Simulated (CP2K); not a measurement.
**HfTeSe under changes of volume**

One of the cells (29.480 Å³/atom); the others are scaled copies at fixed shape and fractional positions:

```
CELL_PARAMETERS angstrom
3.88401 0.00000 0.00000
-1.94201 3.36365 0.00000
0.00000 0.00000 6.76958
ATOMIC_POSITIONS crystal
Hf 0.00000 0.00000 0.98177
Te 0.66667 0.33333 0.25072
Se 0.33333 0.66667 0.76752
```

The cell comes from a database or a generator and needn't be the stable form of this composition.

| Item | Value |
| --- | --- |
| Program | CP2K 2026.2 |
| Functional | PBEsol |
| Potentials or basis | POTENTIAL_UZH Hf GTH-PBE-q12, Te GTH-PBE-q6, Se GTH-PBE-q6; TZVP-MOLOPT-PBE-GTH basis |
| Density cutoff | 6123 eV |
| k mesh | 8 × 8 × 4 |
| Occupations | fermi-dirac, width 0.05 eV |
| Spin | no spin polarisation |

```csv
volume (Å³/atom),energy over the lowest point (meV/atom),pressure (GPa),largest force (eV/Å)
27.712,14.99,3.7,1.038
28.301,4.51,2.0,0.758
28.891,0.00,0.5,0.496
29.480,0.85,-0.9,0.249
30.070,6.53,-2.2,0.094
30.660,?,?,?
31.249,30.58,-4.3,0.436
```

Q: What does the run at 30.660 Å³/atom give?

A: Energy over the lowest point 16.58 meV/atom; pressure -3.3 GPa; largest force 0.262 eV/Å.

Worked out: A Birch-Murnaghan fit of order 3 (a polynomial in V^(-2/3)) to the other rows has its minimum at 29.09 Å³/atom with B0 = V·E''(V) = 69 GPa and B' = 4.1 at fixed shape and positions, which overstates the stiffness. It gives 16.60 meV/atom at 30.660 Å³/atom, against the run's 16.58, and -dE/dV = -3.3 GPa, against -3.3.

Energies are extrapolated to zero smearing.

Caveats: with these potentials and basis sets, volumes of gold and of layered tellurides can stand 1.5 % and more from those of plane-wave programs; the potentials were made for another functional, which shifts forces and pressure; this functional lacks dispersion, which binds the layers, so the pressure and a relaxed spacing across them are unreliable; the basis of atomic orbitals isn't converged, which shifts pressures, moduli and gaps.

Cost: 7 timed runs behind this (PBEsol single point; inputs of 3 atoms) took 17 to 25 s of wall time each (median 19 s), on one thread of Arm Neoverse V2. Launch command: `OMP_NUM_THREADS=1 cp2k.psmp -i hftese_eos.inp -o hftese_eos.out`. The hosts were shared with other jobs, which can slow a run.
